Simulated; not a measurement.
# HgTe: tests of the settings, part 3 of 4

The task, for HgTe: relax the cell with several choices of k mesh.

DFT r2SCAN, scalar-relativistic, plane waves, PAW.

### 5 Relaxation, k mesh: 3×3×2

File input.yaml:

```yaml
crystal:
  lattice:
    - [4.6554375016, 0.0, 0.0]
    - [-2.3277187508, 4.0317271421, 0.0]
    - [0.0, 0.0, 10.42318864]
  atoms:
    - { symbol: Hg, position: [0.31614153, 0.31614153, 0.0] }
    - { symbol: Hg, position: [0.0, 0.68385847, 0.6666666667] }
    - { symbol: Hg, position: [0.68385847, 0.0, 0.3333333333] }
    - { symbol: Te, position: [0.48557095, 0.48557095, 0.5] }
    - { symbol: Te, position: [0.0, 0.51442905, 0.1666666667] }
    - { symbol: Te, position: [0.51442905, 0.0, 0.8333333333] }
basis:
  ecutwfc: 500
kpoints:
  mp_grid: { grid: [3, 3, 2] }
hamiltonian:
  xc: r2scan
scf:
  occupations: { method: gaussian, width: 0.02 }
output:
  forces: true
  stress: true
  eigenvalues: true
relax:
  adjacent_minimum: "off"
  f_tol: 0.01
  max_steps: 60
  cell: { stress_tol: 0.05 }
```

Command:

```console
dft run input.yaml --threads 1 --pin off --max-ram 2560MiB --backend cpu --events-out ev --progress --plain --runs-dir out
```

Standard output:

```text
Warning: RAYON_NUM_THREADS=1 ignored (pool sized by the plan → 1); use --threads N
Engine: dft, x86_64-unknown-linux-gnu
Pseudopotentials: kind: paw
Pseudopotential: Hg, paw, valence charge 20, recommended cutoff 500 eV (meta_gga), Hg.paw
Pseudopotential: Te, paw, valence charge 16, recommended cutoff 500 eV (meta_gga), Te.paw
Functional definition: r2SCAN
  parameter k0 = 0.174
  parameter k1 = 0.065
  parameter a1 = 4.9479
  exchange = r2scan_x(k0 = k0, k1 = k1, a1 = a1)
  correlation = r2scan_c
Crystal: 6 atoms, lattice volume = 195.638 Å³
Basis set: ecut = 500 eV, 4977 PW (Γ), exchange–correlation on 144×144×320 points (64 copies of the dense FFT grid, shifted against one another)
Bands: 65, of which v1, the nominal top of the filled ones, is band 54 counted from 1 (53 counted from 0)
Symmetry: 6 space group operations
Space group: P3121 (ITA 152), of the structure as read, at distance tolerance 5.8e-5 Å
k-points: 6 of 18 (time reversal used)
Non-local potential: Hg, projectors of the file, l = 0: 3, l = 1: 2, l = 2: 2, l = 3: 1
Non-local potential: Te, projectors of the file, l = 0: 2, l = 1: 2, l = 2: 2, l = 3: 2
PAW form: soft (Blöchl's): semilocal exchange-correlation on the pseudo side does not see the compensation charge
PAW frozen core: Hg, regenerated for the run's functional (the file was generated under x = pbe(κ = 0.804, μ = 0.2195149727645171), c = pbe(β = 0.06672455060314922))
PAW frozen core: Te, regenerated for the run's functional (the file was generated under x = pbe(κ = 0.804, μ = 0.2195149727645171), c = pbe(β = 0.06672455060314922))
PAW one-centre angular grid: Hg, 590 points (default); XC on 160 Gauss nodes
PAW one-centre angular grid: Te, 590 points (default); XC on 160 Gauss nodes
Initial density: superposition of atomic densities (neutral atoms: chi_scale 0, normalization atom), corrected by the library's trained network
Initial wavefunctions: pseudopotential atomic-orbital guess
Functional: x = r2scan, c = r2scan; τ floored in thin density (d = 2e-4 eV/Å³)
SCF iter   1: F=—  HF=-62468.792632 eV  |F-HF|=—  |Δ(HF+E_count)|=         —  Δρ=6.36e-3  dr2=5.65e-2  dr2_τ=4.53e-2  ethr=1.77e-3  ⟨swp⟩=7.3  Hψ=1615  notcnv=0  defer=2
preconditioner: auto → Resta (q_TF=auto, 2.471 Å⁻¹)  ε∞=4.3  [insulator: Δε(μ)=0.851 eV  Ē_g=10.675 eV  σ=0.020 eV  W_gap=1.00  n_scr=50 (ndim 8)  ℏωp=19.5 eV  f_vac=0.071  D(μ)=0.00/eV (n_scr^D=0)  ε∞_Penn≈4.3]
SCF iter   2: F=—  HF=-62468.800486 eV  |F-HF|=—  |Δ(HF+E_count)|=   7.85e-3  Δρ=3.07e-3  dr2=1.07e-2  dr2_τ=1.99e-3  ethr=5.24e-5  ⟨swp⟩=2.8  Hψ=660  notcnv=0  defer=30
SCF iter   3: F=—  HF=-62468.802714 eV  |F-HF|=—  |Δ(HF+E_count)|=   2.23e-3  Δρ=8.98e-4  dr2=1.42e-3  dr2_τ=4.02e-5  ethr=9.88e-6  ⟨swp⟩=2.8  Hψ=555  notcnv=0  defer=30
SCF iter   4: F=—  HF=-62468.803091 eV  |F-HF|=—  |Δ(HF+E_count)|=   3.78e-4  Δρ=1.51e-4  dr2=2.72e-5  dr2_τ=5.46e-6  ethr=1.31e-6  ⟨swp⟩=2.0  Hψ=522  notcnv=0  defer=30
SCF iter   5: F=—  HF=-62468.803043 eV  |F-HF|=—  |Δ(HF+E_count)|=   4.85e-5  Δρ=5.36e-5  dr2=4.79e-6  dr2_τ=2.76e-7  ethr=2.51e-8  ⟨swp⟩=2.0  Hψ=612  notcnv=0  defer=30
SCF iter   6: F=—  HF=-62468.803047 eV  |F-HF|=—  |Δ(HF+E_count)|=   4.26e-6  Δρ=1.17e-5  dr2=2.85e-7  dr2_τ=1.87e-8  ethr=4.44e-9  ⟨swp⟩=3.0  Hψ=809  notcnv=0  defer=30
SCF iter   7: F=-62468.803048 eV  HF=-62468.803048 eV  |F-HF|=1.16e-8  |Δ(HF+E_count)|=   2.82e-7  Δρ=3.06e-6  dr2=2.09e-8  dr2_τ=1.27e-9  ethr=9.26e-11  ⟨swp⟩=11.2  Hψ=1768  notcnv=0
SCF 1 converged in 7 iterations: F = -62468.803048 eV  dr2 = 2.09e-8
relax step   1: F+E_penalty+E_count = -62468.80304759 eV  Δ(F+E_penalty+E_count) = +0.000e0 eV  max|allowed force component| = 3.753e-2 eV/Å  Δτ_max = 0.0000 Å  P = +0.092 GPa  Ω = 195.638 Å³  (7 SCF iters, dr2 threshold 1.00e-7 eV, accepted)
Crystal: 6 atoms, lattice volume = 198.701 Å³
Basis set: ecut = 500 eV, 5047 PW (Γ), exchange–correlation on 144×144×320 points (64 copies of the dense FFT grid, shifted against one another)
Initial density: handed on by an earlier stage of this run
Initial wavefunctions: those handed on with the density
iter 1 solved again at ethr=6.19e-6 eV; its pass at ethr=3.10e-3 eV (dr2=6.68e-3 eV) is discarded
SCF iter   1: F=—  HF=-62468.572493 eV  |F-HF|=—  |Δ(HF+E_count)|=         —  Δρ=2.19e-3  dr2=7.19e-3  dr2_τ=4.12e-1  ethr=6.19e-6  ⟨swp⟩=3.3  Hψ=1964  notcnv=0
preconditioner: auto → Resta (q_TF=auto, 2.465 Å⁻¹)  ε∞=4.4  [insulator: Δε(μ)=0.968 eV  Ē_g=10.572 eV  σ=0.020 eV  W_gap=1.00  n_scr=50 (ndim 8)  ℏωp=19.4 eV  f_vac=0.082  D(μ)=0.00/eV (n_scr^D=0)  ε∞_Penn≈4.4]
SCF iter   2: F=—  HF=-62468.824505 eV  |F-HF|=—  |Δ(HF+E_count)|=   2.52e-1  Δρ=1.14e-3  dr2=2.36e-3  dr2_τ=3.51e-4  ethr=6.19e-6  ⟨swp⟩=3.0  Hψ=911  notcnv=0
SCF iter   3: F=—  HF=-62468.824524 eV  |F-HF|=—  |Δ(HF+E_count)|=   1.85e-5  Δρ=7.91e-4  dr2=1.10e-3  dr2_τ=5.08e-5  ethr=2.18e-6  ⟨swp⟩=1.0  Hψ=390  notcnv=0
SCF iter   4: F=—  HF=-62468.824735 eV  |F-HF|=—  |Δ(HF+E_count)|=   2.12e-4  Δρ=2.44e-4  dr2=8.98e-5  dr2_τ=8.36e-6  ethr=1.02e-6  ⟨swp⟩=2.0  Hψ=535  notcnv=0
SCF iter   5: F=—  HF=-62468.824729 eV  |F-HF|=—  |Δ(HF+E_count)|=   6.77e-6  Δρ=1.20e-4  dr2=3.12e-5  dr2_τ=9.48e-7  ethr=8.32e-8  ⟨swp⟩=2.0  Hψ=678  notcnv=0
SCF iter   6: F=—  HF=-62468.824728 eV  |F-HF|=—  |Δ(HF+E_count)|=   1.14e-6  Δρ=5.31e-5  dr2=6.83e-6  dr2_τ=1.45e-7  ethr=2.89e-8  ⟨swp⟩=2.3  Hψ=645  notcnv=0
SCF iter   7: F=—  HF=-62468.824727 eV  |F-HF|=—  |Δ(HF+E_count)|=   3.48e-7  Δρ=1.71e-5  dr2=8.18e-7  dr2_τ=1.22e-8  ethr=6.32e-9  ⟨swp⟩=2.0  Hψ=501  notcnv=0
SCF iter   8: F=-62468.824727 eV  HF=-62468.824727 eV  |F-HF|=3.44e-8  |Δ(HF+E_count)|=   6.63e-8  Δρ=5.90e-6  dr2=9.49e-8  dr2_τ=1.65e-9  ethr=5.56e-10  ⟨swp⟩=4.7  Hψ=1312  notcnv=0
SCF 2 converged in 8 iterations: F = -62468.824727 eV  dr2 = 9.49e-8
relax step   2: F+E_penalty+E_count = -62468.82472713 eV  Δ(F+E_penalty+E_count) = -2.168e-2 eV  max|allowed force component| = 4.097e-2 eV/Å  Δτ_max = 0.0255 Å  P = +0.032 GPa  Ω = 198.701 Å³  energy of the carried Pulay correction = -6.567e-4 eV  (8 SCF iters, dr2 threshold 6.00e-7 eV, accepted)
Crystal: 6 atoms, lattice volume = 199.787 Å³
Basis set: ecut = 500 eV, 5071 PW (Γ), exchange–correlation on 144×144×320 points (64 copies of the dense FFT grid, shifted against one another)
iter 1 solved again at ethr=4.24e-5 eV; its pass at ethr=3.10e-3 eV (dr2=4.58e-2 eV) is discarded
SCF iter   1: F=—  HF=-62467.014762 eV  |F-HF|=—  |Δ(HF+E_count)|=         —  Δρ=8.16e-3  dr2=4.74e-2  dr2_τ=8.45e0  ethr=4.24e-5  ⟨swp⟩=3.2  Hψ=1907  notcnv=0
preconditioner: auto → Resta (q_TF=auto, 2.462 Å⁻¹)  ε∞=4.4  [insulator: Δε(μ)=1.264 eV  Ē_g=10.512 eV  σ=0.020 eV  W_gap=1.00  n_scr=48 (ndim 8)  ℏωp=19.3 eV  f_vac=0.084  D(μ)=0.00/eV (n_scr^D=0)  ε∞_Penn≈4.4]
SCF iter   2: F=—  HF=-62468.814324 eV  |F-HF|=—  |Δ(HF+E_count)|=    1.80e0  Δρ=3.68e-3  dr2=3.19e-2  dr2_τ=3.81e-3  ethr=4.24e-5  ⟨swp⟩=4.0  Hψ=1022  notcnv=0
SCF iter   3: F=—  HF=-62468.810226 eV  |F-HF|=—  |Δ(HF+E_count)|=   4.10e-3  Δρ=2.57e-3  dr2=1.51e-2  dr2_τ=5.45e-4  ethr=2.96e-5  ⟨swp⟩=2.0  Hψ=449  notcnv=0
SCF iter   4: F=—  HF=-62468.809513 eV  |F-HF|=—  |Δ(HF+E_count)|=   7.12e-4  Δρ=9.19e-4  dr2=1.10e-3  dr2_τ=1.51e-4  ethr=1.40e-5  ⟨swp⟩=2.0  Hψ=600  notcnv=0
SCF iter   5: F=—  HF=-62468.810041 eV  |F-HF|=—  |Δ(HF+E_count)|=   5.27e-4  Δρ=3.70e-4  dr2=2.41e-4  dr2_τ=1.14e-5  ethr=1.02e-6  ⟨swp⟩=2.0  Hψ=678  notcnv=0
SCF iter   6: F=—  HF=-62468.810022 eV  |F-HF|=—  |Δ(HF+E_count)|=   1.83e-5  Δρ=1.71e-4  dr2=6.57e-5  dr2_τ=1.15e-6  ethr=2.23e-7  ⟨swp⟩=2.2  Hψ=679  notcnv=0
SCF iter   7: F=—  HF=-62468.809970 eV  |F-HF|=—  |Δ(HF+E_count)|=   5.27e-5  Δρ=6.38e-5  dr2=9.76e-6  dr2_τ=1.65e-7  ethr=6.09e-8  ⟨swp⟩=2.8  Hψ=656  notcnv=0
SCF iter   8: F=—  HF=-62468.809968 eV  |F-HF|=—  |Δ(HF+E_count)|=   1.94e-6  Δρ=2.00e-5  dr2=1.03e-6  dr2_τ=1.33e-8  ethr=9.04e-9  ⟨swp⟩=2.0  Hψ=469  notcnv=0
SCF iter   9: F=—  HF=-62468.809968 eV  |F-HF|=—  |Δ(HF+E_count)|=   1.82e-7  Δρ=8.11e-6  dr2=1.75e-7  dr2_τ=3.07e-9  ethr=9.57e-10  ⟨swp⟩=2.5  Hψ=598  notcnv=0
SCF iter  10: F=-62468.809967 eV  HF=-62468.809967 eV  |F-HF|=1.60e-10  |Δ(HF+E_count)|=   4.48e-8  Δρ=5.36e-7  dr2=5.97e-10  dr2_τ=8.23e-11  ethr=9.72e-11  ⟨swp⟩=4.7  Hψ=1258  notcnv=0
SCF 3 converged in 10 iterations: F = -62468.809967 eV  dr2 = 5.97e-10
relax step   3: F+E_penalty+E_count = -62468.80996750 eV  Δ(F+E_penalty+E_count) = +1.476e-2 eV  max|allowed force component| = 2.123e-1 eV/Å  Δτ_max = 0.1255 Å  P = -0.019 GPa  Ω = 199.787 Å³  energy of the carried Pulay correction = -8.871e-4 eV  (10 SCF iters, dr2 threshold 1.05e-7 eV, rejected (line search))
[... 16 lines left out ...]
relax step   4: F+E_penalty+E_count = -62468.82904128 eV  Δ(F+E_penalty+E_count) = -4.314e-3 eV  max|allowed force component| = 8.003e-2 eV/Å  Δτ_max = 0.0617 Å  P = +0.437 GPa  Ω = 199.903 Å³  energy of the carried Pulay correction = -9.116e-4 eV  (11 SCF iters, accepted)
[... 14 lines left out ...]
relax step   5: F+E_penalty+E_count = -62468.83129261 eV  Δ(F+E_penalty+E_count) = -2.251e-3 eV  max|allowed force component| = 2.990e-2 eV/Å  Δτ_max = 0.0243 Å  P = -0.083 GPa  Ω = 203.132 Å³  energy of the carried Pulay correction = -1.589e-3 eV  (9 SCF iters, dr2 threshold 5.36e-7 eV, accepted)
[... 12 lines left out ...]
relax step   6: F+E_penalty+E_count = -62468.83162722 eV  Δ(F+E_penalty+E_count) = -3.346e-4 eV  max|allowed force component| = 2.118e-3 eV/Å  Δτ_max = 0.0043 Å  P = -0.001 GPa  Ω = 202.795 Å³  energy of the carried Pulay correction = -1.519e-3 eV  (8 SCF iters, dr2 threshold 5.59e-8 eV, accepted)
Basis set: ecut = 500 eV, 5191 PW (Γ), exchange–correlation on 144×144×300 points (64 copies of the dense FFT grid, shifted against one another)
Initial wavefunctions: pseudopotential atomic-orbital guess (no wavefunctions were taken with the density)
iter 1 solved again at ethr=5.65e-7 eV; its pass at ethr=3.10e-3 eV (dr2=6.11e-4 eV) is discarded
SCF iter   1: F=—  HF=-62468.829880 eV  |F-HF|=—  |Δ(HF+E_count)|=         —  Δρ=3.95e-4  dr2=7.68e-6  dr2_τ=2.38e-5  ethr=5.65e-7  ⟨swp⟩=3.7  Hψ=2604  notcnv=0
preconditioner: auto → Resta (q_TF=auto, 2.456 Å⁻¹)  ε∞=4.3  [insulator: Δε(μ)=1.157 eV  Ē_g=10.540 eV  σ=0.020 eV  W_gap=1.00  n_scr=48 (ndim 8)  ℏωp=19.2 eV  f_vac=0.090  D(μ)=0.00/eV (n_scr^D=0)  ε∞_Penn≈4.3]
SCF iter   2: F=—  HF=-62468.833024 eV  |F-HF|=—  |Δ(HF+E_count)|=   3.14e-3  Δρ=1.99e-4  dr2=1.93e-6  dr2_τ=4.56e-5  ethr=7.11e-9  ⟨swp⟩=2.8  Hψ=659  notcnv=0
SCF iter   3: F=—  HF=-62468.833585 eV  |F-HF|=—  |Δ(HF+E_count)|=   5.62e-4  Δρ=5.96e-6  dr2=9.39e-9  dr2_τ=3.01e-8  ethr=1.78e-9  ⟨swp⟩=2.0  Hψ=552  notcnv=0
SCF iter   4: F=—  HF=-62468.833586 eV  |F-HF|=—  |Δ(HF+E_count)|=   4.13e-7  Δρ=1.36e-6  dr2=1.21e-9  dr2_τ=6.44e-10  ethr=8.70e-12  ⟨swp⟩=3.0  Hψ=734  notcnv=0
SCF iter   5: F=-62468.833586 eV  HF=-62468.833586 eV  |F-HF|=8.73e-11  |Δ(HF+E_count)|=   3.38e-9  Δρ=1.67e-7  dr2=5.03e-11  dr2_τ=1.14e-11  ethr=1.00e-12  ⟨swp⟩=4.3  Hψ=1739  notcnv=0
SCF 7 converged in 5 iterations: F = -62468.833586 eV  dr2 = 5.03e-11
relax step   7: F+E_penalty+E_count = -62468.83358581 eV  Δ(F+E_penalty+E_count) = -1.959e-3 eV  max|allowed force component| = 2.202e-3 eV/Å  Δτ_max = 0.0000 Å  P = +0.006 GPa  Ω = 202.795 Å³  stress off target by 1.23e-2 GPa  SCF on the basis re-selected at this cell (its energy is not comparable with the rows above)  (5 SCF iters)
basis re-selected at this cell: Δ(F+E_penalty+E_count) = -1.959e-3 eV, ΔP = +0.007 GPa vs the last step (what re-selecting the basis moved, of the pressure what is left beyond the Pulay correction that the steps carried, after the strain that the cell walked since its last selection, with what the two solves' SCF thresholds leave and, on support functions, any second-order correction that the steps lacked; it is no measure of the basis error at this ecutwfc). The dense FFT grid was sized anew with the basis: this SCF ran on 36×36×75 points, the steps before it on 36×36×80, so part of this shift can come from that change (see relax.cell in the input reference). This SCF's stress stands 1.23e-2 GPa from its target on what of the cell is left free (relax.cell.stress_tol is 5.00e-2 GPa) and its largest allowed force component is 2.20e-3 eV/Å (relax.f_tol is 1.00e-2 eV/Å): within both
SCF converged after 5 iterations
Free energy (F): -62468.833586 eV
Harris-Foulkes:  -62468.833586 eV  (|F-HF|=8.73e-11)
Internal energy: -62468.833586 eV  (E = F + TS)
E sigma→0 (E₀):  -62468.833586 eV
Fermi energy:    8.805019 eV
--- Per-component energies (eV) ---
  E_band       = -2412.893652
  E_kinetic    = 2350.112873
  E_local      = -13805.343709  (includes V_loc(G=0)·N_el)
  E_nonlocal   = -708.682700
  E_hartree    = 6714.829336
  E_xc         = -968.086049
  E_vxc        = -1201.978998  (∫ρ·V_xc dr)
  E_paw        = -43974.548756  (= ΣΔE_a)
  E_vpaw       = -2557.608485  (= ΣTr[D̂ρ^β])
  E_aug_tail   = 0.001067  (compensation charges beyond the density's cutoff)
  E_vtau       = 80.948067  (kinetic-family band-sum trace: ∫τ·v_τ [+ j·A + Jᵃ·Aᵃ] dr)
  E_ewald      = -12077.523431
  E_core_change = 0.407783  (= ΣΔE_core)
  E_smearing   = -0.000000  (= −TS)
  E_closure    = -0.000000  (closes the sum)
  Σ components = -62468.833586   (vs F -62468.833586, Δ=0.00e0)
--- Forces (eV/Å), atoms counted from 1 ---
  atom   1  Hg    -0.00056424    -0.00097728    -0.00000000
  atom   2  Hg    -0.00056424     0.00097728     0.00000000
  atom   3  Hg     0.00112847     0.00000000    -0.00000000
  atom   4  Te     0.00110106     0.00190709     0.00000000
  atom   5  Te     0.00110106    -0.00190709     0.00000000
  atom   6  Te    -0.00220212     0.00000000    -0.00000000
  max |Σ_I F_I| component: 1.17e-17 eV/Å
--- Stress (GPa, compression-positive) ---
        0.003531       0.000000       0.000000
        0.000000       0.003531      -0.000000
        0.000000      -0.000000       0.012294
  P = ⅓ Tr σ = 0.0065 GPa (0.065 kbar)
--- Band table (eV; the first three rows and the last of 6) ---
  k-point 0: bands = ["-108.7966", "-108.7966", "-108.7966", "-56.7303", "-56.7303", "-56.7301", "-56.5835", "-56.5834", "-56.5834", "-56.5777", "-56.5777", "-56.5776", "-29.0334", "-29.0334", "-29.0318", "-29.0216", "-29.0215", "-29.0215", "-28.8990", "-28.8990", "-28.8988", "-28.8590", "-28.8588", "-28.8588", "-28.8362", "-28.8362", "-28.8359", "-3.8419", "-2.9116", "-2.9116", "0.8125", "0.8125", "1.0851", "1.0963", "1.0963", "1.2372", "1.3275", "1.3341", "1.3341", "1.5089", "1.5089", "1.5623", "1.5623", "1.5647", "1.5971", "3.9509", "3.9509", "6.3670", "6.6012", "6.9052", "6.9052", "8.0607", "8.0607", "8.1580", "9.3836", "10.7604", "10.7604", "11.5819", "11.5819", "12.3275", "13.1050", "13.1050", "13.8498", "15.3309", "15.7864"]
  k-point 1: bands = ["-108.7966", "-108.7966", "-108.7966", "-56.7304", "-56.7302", "-56.7302", "-56.5835", "-56.5835", "-56.5834", "-56.5777", "-56.5776", "-56.5776", "-29.0339", "-29.0323", "-29.0323", "-29.0215", "-29.0215", "-29.0215", "-28.8991", "-28.8989", "-28.8989", "-28.8589", "-28.8589", "-28.8588", "-28.8363", "-28.8360", "-28.8360", "-3.5800", "-3.5800", "-2.4298", "0.4288", "1.0044", "1.0044", "1.1575", "1.2319", "1.2529", "1.2529", "1.3391", "1.3391", "1.5245", "1.5306", "1.5306", "1.5336", "1.5970", "1.5970", "3.5412", "5.2022", "5.2022", "6.8256", "6.9220", "6.9220", "7.9738", "7.9738", "8.2265", "10.1671", "10.1671", "10.6917", "11.0739", "12.5451", "12.5451", "13.2660", "13.2660", "13.6658", "14.9421", "14.9421"]
  k-point 2: bands = ["-108.7966", "-108.7966", "-108.7966", "-56.7303", "-56.7303", "-56.7301", "-56.5835", "-56.5834", "-56.5834", "-56.5777", "-56.5777", "-56.5776", "-29.0337", "-29.0334", "-29.0313", "-29.0217", "-29.0215", "-29.0213", "-28.8990", "-28.8989", "-28.8988", "-28.8589", "-28.8588", "-28.8587", "-28.8367", "-28.8361", "-28.8355", "-3.4518", "-2.9291", "-2.7865", "0.7839", "0.8232", "1.0904", "1.1837", "1.2456", "1.2569", "1.3728", "1.3762", "1.4140", "1.5206", "1.5389", "1.5888", "1.6037", "1.6341", "1.7615", "3.5947", "3.8700", "4.5969", "5.7046", "6.2252", "6.4649", "6.8781", "7.4052", "7.7046", "9.9867", "10.5247", "10.6864", "11.3029", "12.9290", "13.1392", "13.5364", "14.0836", "14.6149", "14.9362", "15.6536"]
  k-point 5: bands = ["-108.7966", "-108.7966", "-108.7966", "-56.7304", "-56.7302", "-56.7302", "-56.5835", "-56.5835", "-56.5834", "-56.5777", "-56.5777", "-56.5777", "-29.0345", "-29.0320", "-29.0320", "-29.0215", "-29.0215", "-29.0212", "-28.8988", "-28.8988", "-28.8987", "-28.8589", "-28.8587", "-28.8587", "-28.8365", "-28.8365", "-28.8353", "-3.0824", "-3.0824", "-2.7336", "0.5253", "1.1739", "1.1739", "1.2207", "1.3224", "1.3247", "1.3247", "1.4260", "1.4260", "1.5606", "1.5867", "1.5867", "1.6003", "1.7044", "1.7044", "3.5756", "3.7955", "3.7955", "5.7734", "5.7734", "6.2496", "6.2496", "6.3228", "7.4303", "10.4412", "10.9654", "10.9654", "12.6433", "12.6433", "12.6721", "14.0587", "14.4414", "14.4414", "15.3967", "16.5171"]
--- Relaxed structure (6 steps of the walk, 5 accepted, 1 SCFs on fresh bases) ---
  F+E_penalty+E_count = -62468.83358581 eV   max|allowed force component| = 2.202e-3 eV/Å   (the final SCF, on the basis selected at the relaxed cell)
  cell:  # Å, volume = 202.7953 Å³
    - [4.790625246250651, 0.0, 4.743259510654565e-18]
    - [-2.3953126231253257, 4.148803163264146, -2.3716297553272835e-18]
    - [1.06198157812526e-17, -1.1987697012630986e-32, 10.203352518568655]
  atoms:
    - { symbol: Hg, position: [0.2935501574082784, 0.29355015740827833, -6.46773360429863e-19] }
    - { symbol: Hg, position: [5.4033290446166625e-17, 0.7064498425917217, 0.6666666666666667] }
    - { symbol: Hg, position: [0.7064498425917216, -1.254948551806033e-19, 0.33333333333333337] }
    - { symbol: Te, position: [0.4977747246705193, 0.49777472467051925, 0.5000000000000001] }
    - { symbol: Te, position: [-3.694651962728009e-19, 0.5022252753294808, 0.16666666666666669] }
    - { symbol: Te, position: [0.5022252753294808, -1.254948551806021e-19, 0.8333333333333333] }
```

It took 85 s on 1 thread of Oxide Virtual Turin-like (Zen 5), shared host; peak memory 0.88 GiB.

Step by step:

```
step  energy from step 1 (eV/cell)  largest force component (eV/Å)  pressure (GPa)  volume (Å³)
   1                        0.0000                          0.0375            0.09       195.64
   2                       -0.0217                          0.0410            0.03       198.70
   3                       -0.0069                          0.2123           -0.02       199.79
   4                       -0.0260                          0.0800            0.44       199.90
   5                       -0.0282                          0.0299           -0.08       203.13
   6                       -0.0286                          0.0021            0.00       202.80
   7                       -0.0305                          0.0022            0.01       202.80
```

Step 1 is the start. Step 7 repeats the geometry before it on a plane-wave basis chosen anew for that cell, so its energy need not be comparable with the rows above. Step 3 was tried and not accepted.

|  | before | after | change |
| --- | --- | --- | --- |
| a (Å) | 4.655 | 4.791 | +2.9 % |
| b (Å) | 4.655 | 4.791 | +2.9 % |
| c (Å) | 10.423 | 10.203 | -2.1 % |
| volume (Å³/atom) | 32.61 | 33.80 | +3.7 % |
| shortest distance (Å) | 2.719 | 2.697 | -0.8 % |
| space group (0.01 Å) | P3_121 | P3_121 | same |

The run keeps the 6 symmetry operations of the start, so it could not have lowered the symmetry.

Read-out: -10411.4723 eV/atom at zero smearing, volume 33.80 Å³/atom and a gap of 1.16 eV on the mesh.

(Part 3 of 4 ends here.)
